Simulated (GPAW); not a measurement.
# ZrB (Fm-3m) in GPAW: a series of runs, part 2 of 2

GPAW 26.7.0. Earlier steps stand in the parts before.

## Step 4: Single point, PBE+U

run.py reads:

```python
from ase.dft.bandgap import bandgap
from ase.io import write
from ase.spacegroup import crystal
from ase.units import GPa
from gpaw import GPAW, PW

# Zr 4a
# B 4b
atoms = crystal(['Zr', 'B'],
                basis=[[0.0, 0.0, 0.0],
                       [0.5, 0.0, 0.0]],
                spacegroup=225, setting=1,  # Fm-3m
                cellpar=[4.65, 4.65, 4.65, 90.0, 90.0, 90.0],
                primitive_cell=True)

calc = GPAW(mode=PW(550),
            xc='PBE',
            kpts={'size': (8, 8, 8), 'gamma': True},
            occupations={'name': 'fermi-dirac', 'width': 0.05},
            setups={'Zr': ':d,1.0'},
            nbands=17,
            maxiter=120,
            txt='gpaw.txt')
atoms.calc = calc
energy = atoms.get_potential_energy()
forces = atoms.get_forces()
stress = atoms.get_stress()
calc.write('gs.gpw')
write('result.traj', atoms)
print(f'Energy: {energy:.6f} eV')
print('Forces (eV/A):')
print(forces.round(4))
print('Stress (GPa):', (stress / GPa).round(3))
print('Fermi level:', round(calc.get_fermi_level(), 4), 'eV')
print(f'Gap: {bandgap(calc)[0]:.4f} eV, direct: {bandgap(calc, direct=True)[0]:.4f} eV')
```

Potentials or basis: GPAW PAW data sets (gpaw-data 1.2.1), pw.

Launch:

```console
$ OMP_NUM_THREADS=1 python run.py
```

gpaw.txt:

```text
__  _  _
 | _ |_)|_||  |
 |__||  | ||/\| - 26.7.0

Input parameters:
  mode=PW(ecut=550.0),
  kpts=MonkhorstPack(size=(8, 8, 8), gamma=True),
  maxiter=120,
  nbands=17,
  occupations=Occupations(name='fermi-dirac', width=0.05),
  setups={'Zr': ':d,1.0'},
  xc=XC(name='PBE')

Diagonalizing LCAO Hamiltonian
Converting LCAO to pw mode

               B

       Zr

Atoms  # Å, Bohr magnetons
|   | symbol |        x |        y |        z |    initial magnetic moments |
|---|--------|----------|----------|----------|-----------------------------|
| 0 |     Zr | 0.000000 | 0.000000 | 0.000000 | ( 0.0000,  0.0000,  0.0000) |
| 1 |      B | 2.325000 | 2.325000 | 2.325000 | ( 0.0000,  0.0000,  0.0000) |

Unit cell  # Å
| periodic |        x |        y |        z |  lengths |    angles |
|----------|----------|----------|----------|----------|-----------|
|      yes | 0.000000 | 2.325000 | 2.325000 | 3.288047 | 60.000000 |
|      yes | 2.325000 | 0.000000 | 2.325000 | 3.288047 | 60.000000 |
|      yes | 2.325000 | 2.325000 | 0.000000 | 3.288047 | 60.000000 |

Number of symmetries: 48
Symmetry operations  # r_c * U_cc + t_c -> r_c
|    | kind |            matrix            |
|----|------|------------------------------|
|  0 |  σ   |  1, 0, 0,  1, 0,-1,  1,-1, 0 |
|  1 |  C2  |  1, 0, 0,  1,-1, 0,  1, 0,-1 |
|  2 |  E   |  1, 0, 0,  0, 1, 0,  0, 0, 1 |
|  3 |  σ   |  1, 0, 0,  0, 0, 1,  0, 1, 0 |
|  4 |  C4  |  1, 0,-1,  1, 0, 0,  1,-1, 0 |
|  5 |  S6  |  1, 0,-1,  1,-1, 0,  1, 0, 0 |
|  6 |  σ   |  1, 0,-1,  0, 1,-1,  0, 0,-1 |
|  7 |  C3  |  1, 0,-1,  0, 0,-1,  0, 1,-1 |
|  8 |  S6  |  1,-1, 0,  1, 0, 0,  1, 0,-1 |
|  9 |  C4  |  1,-1, 0,  1, 0,-1,  1, 0, 0 |
| 10 |  C3  |  1,-1, 0,  0,-1, 1,  0,-1, 0 |
| 11 |  σ   |  1,-1, 0,  0,-1, 0,  0,-1, 1 |
| 12 |  σ   |  0, 1, 0,  1, 0, 0,  0, 0, 1 |
| 13 |  C4  |  0, 1, 0,  0, 1,-1, -1, 1, 0 |
| 14 |  C3  |  0, 1, 0,  0, 0, 1,  1, 0, 0 |
| 15 |  S6  |  0, 1, 0, -1, 1, 0,  0, 1,-1 |
| 16 |  C2  |  0, 1,-1,  1, 0,-1,  0, 0,-1 |
| 17 |  σ   |  0, 1,-1,  0, 1, 0, -1, 1, 0 |
| 18 |  S4  |  0, 1,-1,  0, 0,-1,  1, 0,-1 |
| 19 |  C4  |  0, 1,-1, -1, 1, 0,  0, 1, 0 |
| 20 |  C3  |  0, 0, 1,  1, 0, 0,  0, 1, 0 |
| 21 |  σ   |  0, 0, 1,  0, 1, 0,  1, 0, 0 |
| 22 |  S6  |  0, 0, 1,  0,-1, 1, -1, 0, 1 |
| 23 |  C4  |  0, 0, 1, -1, 0, 1,  0,-1, 1 |
| 24 |  S4  |  0, 0,-1,  1, 0,-1,  0, 1,-1 |
| 25 |  C3  |  0, 0,-1,  0, 1,-1,  1, 0,-1 |
| 26 |  C2  |  0, 0,-1,  0,-1, 0, -1, 0, 0 |
| 27 |  S6  |  0, 0,-1, -1, 0, 0,  0,-1, 0 |
| 28 |  S4  |  0,-1, 1,  1,-1, 0,  0,-1, 0 |
| 29 |  C4  |  0,-1, 1,  0, 0, 1, -1, 0, 1 |
| 30 |  C2  |  0,-1, 1,  0,-1, 0,  1,-1, 0 |
| 31 |  σ   |  0,-1, 1, -1, 0, 1,  0, 0, 1 |
| 32 |  C3  |  0,-1, 0,  1,-1, 0,  0,-1, 1 |
| 33 |  S6  |  0,-1, 0,  0, 0,-1, -1, 0, 0 |
| 34 |  S4  |  0,-1, 0,  0,-1, 1,  1,-1, 0 |
| 35 |  C2  |  0,-1, 0, -1, 0, 0,  0, 0,-1 |
| 36 |  C2  | -1, 1, 0,  0, 1, 0,  0, 1,-1 |
| 37 |  S6  | -1, 1, 0,  0, 1,-1,  0, 1, 0 |
| 38 |  S4  | -1, 1, 0, -1, 0, 1, -1, 0, 0 |
| 39 |  C3  | -1, 1, 0, -1, 0, 0, -1, 0, 1 |
| 40 |  S6  | -1, 0, 1,  0, 0, 1,  0,-1, 1 |
| 41 |  C2  | -1, 0, 1,  0,-1, 1,  0, 0, 1 |
| 42 |  C3  | -1, 0, 1, -1, 1, 0, -1, 0, 0 |
| 43 |  S4  | -1, 0, 1, -1, 0, 0, -1, 1, 0 |
| 44 |  C2  | -1, 0, 0,  0, 0,-1,  0,-1, 0 |
| 45 |  i   | -1, 0, 0,  0,-1, 0,  0, 0,-1 |
| 46 |  σ   | -1, 0, 0, -1, 1, 0, -1, 0, 1 |
| 47 |  C2  | -1, 0, 0, -1, 0, 1, -1, 1, 0 |

BZ-sampling:
  Number of BZ points: 512
  Number of IBZ points: 29

  Monkhorst-Pack size: [8, 8, 8]
  Monkhorst-Pack shift: [0.0625, 0.0625, 0.0625]

K-points  # in reciprocal-cell coordinates
|     |                                coordinates |     weight |
|-----|--------------------------------------------|------------|
|   0 | (  0.00000000,   0.00000000,   0.00000000) | 0.00195312 |
|   1 | (  0.12500000,   0.12500000,   0.00000000) | 0.01171875 |
|   2 | (  0.12500000,   0.12500000,   0.12500000) | 0.01562500 |
|   3 | (  0.25000000,   0.12500000,   0.12500000) | 0.02343750 |
|   4 | (  0.25000000,   0.25000000,   0.00000000) | 0.01171875 |
|   5 | (  0.25000000,   0.25000000,   0.12500000) | 0.04687500 |
|   6 | (  0.25000000,   0.25000000,   0.25000000) | 0.01562500 |
|   7 | (  0.37500000,   0.25000000,  -0.37500000) | 0.04687500 |
|   8 | (  0.37500000,   0.25000000,   0.12500000) | 0.04687500 |
|   9 | (  0.37500000,   0.25000000,   0.25000000) | 0.04687500 |
| ... |                                            |            |
|  28 | (  0.50000000,   0.50000000,   0.50000000) | 0.00781250 |

Plane wave coefficients: 754
Cutoff: 550.0 eV

Spin-components: 1 (collinear spins)
Bands:           17
Projectors:      11
Spin-degeneracy: 2
Datatype:        complex128

Parallelization:
  kpt:    1
  domain: 1
  band:   1

Density:
  Valence electrons: 15.0
  Components: 1
  Grid points: [18 18 18]
  Charge: 0.0  # |e|

Potential:
  Grid points: [18 18 18]

species:
  Zr:
    name:    Zirconium
    Z:       40.0
    valence: 12
    core:    28
    charge:  0.0  # [|e|]
    Hubbard: {U: 1.0,  # eV
              l: 2,
              scale: True}
    compensation charges:
      type: gauss
      rc: 0.40  # [Å]
      lmax: 2
    cutoffs:
      filter: 2.39  # [Å]
      core: 1.59  # [Å]
    projectors
    | kind |    occ | energy [eV] | rcut [Å] |
    |------|--------|-------------|----------|
    |   4s |  2.000 |     -54.478 |    1.323 |
    |   5s |  2.000 |      -4.438 |    1.323 |
    |   4p |  6.000 |     -32.467 |    1.334 |
    |   5p |  0.000 |      -1.470 |    1.334 |
    |   4d |  2.000 |      -3.600 |    1.244 |
    |    d |        |      23.611 |    1.244 |

    Using partial waves for Zr as LCAO basis

  B:
    name:    Boron
    Z:       5.0
    valence: 3
    core:    2
    charge:  0.0  # [|e|]
    compensation charges:
      type: gauss
      rc: 0.20  # [Å]
      lmax: 2
    cutoffs:
      filter: 1.14  # [Å]
      core: 1.38  # [Å]
    projectors
    | kind |    occ | energy [eV] | rcut [Å] |
    |------|--------|-------------|----------|
    |   2s |  2.000 |      -9.443 |    0.635 |
    |   2p |  1.000 |      -3.606 |    0.635 |
    |    s |        |      17.768 |    0.635 |
    |    p |        |      23.605 |    0.635 |
    |    d |        |       0.000 |    0.635 |

    Using partial waves for B as LCAO basis

Reference energy: -98563.060802  # eV

eigensolver:
  PPCG
  Converge bands: occupied
  niter=2

density mixing:
  MSR1-Mixer
  Pratt-step length: 0.05
  Maximum mixing coefficient: 0.75
  Old densities: 10
  SVD Regularization: 0.005
  Good broyden scale: 1.0
  Trust region scale: 1.0
  Backstep threshold: 4.0
  History deletion threshold: 6.0
  Fourier metric: weight=20.0, sigma=0.015

occupation numbers:
  Fermi-Dirac:
    width: 0.0500  # eV

poisson solver:
  ecut: 4400.0  # eV

xc functional:
  name: PBE with 2 nearest neighbor stencil

convergence criteria:
- Maximum [total energy] change in last 3 cyles: 0.0005 eV / valence electron
- Maximum integral of absolute [dens]ity change: 0.0001 electrons / valence electron
- Maximum integral of absolute [eigenst]ate change: 4e-08 eV^2 / valence electron
maximum number of iterations: 120

SCF iterations
|iter     | |      energy | eigst |  dens |
|---------|-|-------------|-------|-------|
|iter:   1| |  -14.540392 | +0.12 |       |
|iter:   2| |  -14.306782 | -1.81 | -0.96 |
|iter:   3| |  -13.578009 | -1.20 | -1.01 |
|iter:   4| |  -13.593285 | -3.07 | -1.80 |
|iter:   5| |  -13.599997 | -3.71 | -2.08 |
|iter:   6| |  -13.600007c| -6.13 | -3.45 |
|iter:   7| |  -13.600013c| -6.83 | -3.84 |
|iter:   8| |  -13.600013c| -8.17c| -5.09c|

Converged in 8 steps
Energy contributions relative to reference atoms: (reference = -98563.060802)

Energy contributions:
  Kinetic:          28.402037
  Coulomb:         -25.241469
  Zero:              0.376303
  External:          0.000000
  Xc:              -17.131978
  Entropy:          -0.009813
  Spinorbit:         0.000000
  ----------------------------
  Free energy:     -13.604919
  Extrapolated:    -13.600013

dipole moment: (-16.925825, -16.925825, -16.925825)  # |e|*Ang

Fermi level: 10.250
Eigenvalues  # (at kpt = [0.000, 0.000, 0.000])
| band index |      eig [eV] | occ [0-2] |
|------------|---------------|-----------|
|          0 |       -36.813 |     2.000 |
|          1 |       -14.557 |     2.000 |
|          2 |       -14.557 |     2.000 |
|          3 |       -14.557 |     2.000 |
|          4 |         1.794 |     2.000 |
|          5 |        12.276 |     0.000 |
|          6 |        12.276 |     0.000 |
|          7 |        12.276 |     0.000 |
|          8 |        13.946 |     0.000 |
|          9 |        13.946 |     0.000 |
|         10 |        13.982 |     0.000 |
|         11 |        13.982 |     0.000 |
|         12 |        13.982 |     0.000 |
|        ... |               |           |
|         16 |        34.013 |     0.000 |

No gap
No difference between direct/indirect transitions

Forces  # eV/Ang
|       x |        y |        z |
|---------|----------|----------|
| 0.00000 | -0.00000 | -0.00000 |  # Zr   0
| 0.00000 |  0.00000 |  0.00000 |  # B    1

Stress tensor  # eV/Ang^3
|         x |         y |         z |
|-----------|-----------|-----------|
| -0.231489 |  0.000000 |  0.000000 |
|  0.000000 | -0.231489 | -0.000000 |
|  0.000000 | -0.000000 | -0.231489 |

# Writing to gs.gpw (mode='')
```

The run converged, but some of its settings lie outside the range that counts as converged, so its numbers aren't taken as properties of the crystal.

Results:

```yaml
Free_energy: -13.6049 eV
Pressure: 37.1 GPa
Band_gap_on_the_k_mesh: none (metal or under the smearing width)
```

Caveat: the cutoff is short for stress and forces, so pressures can be off by a GPa or more; the pressure on the cell as given is tens of GPa; U without spin polarisation on a metal has little footing; the U is typed as a test and isn't derived for this compound.
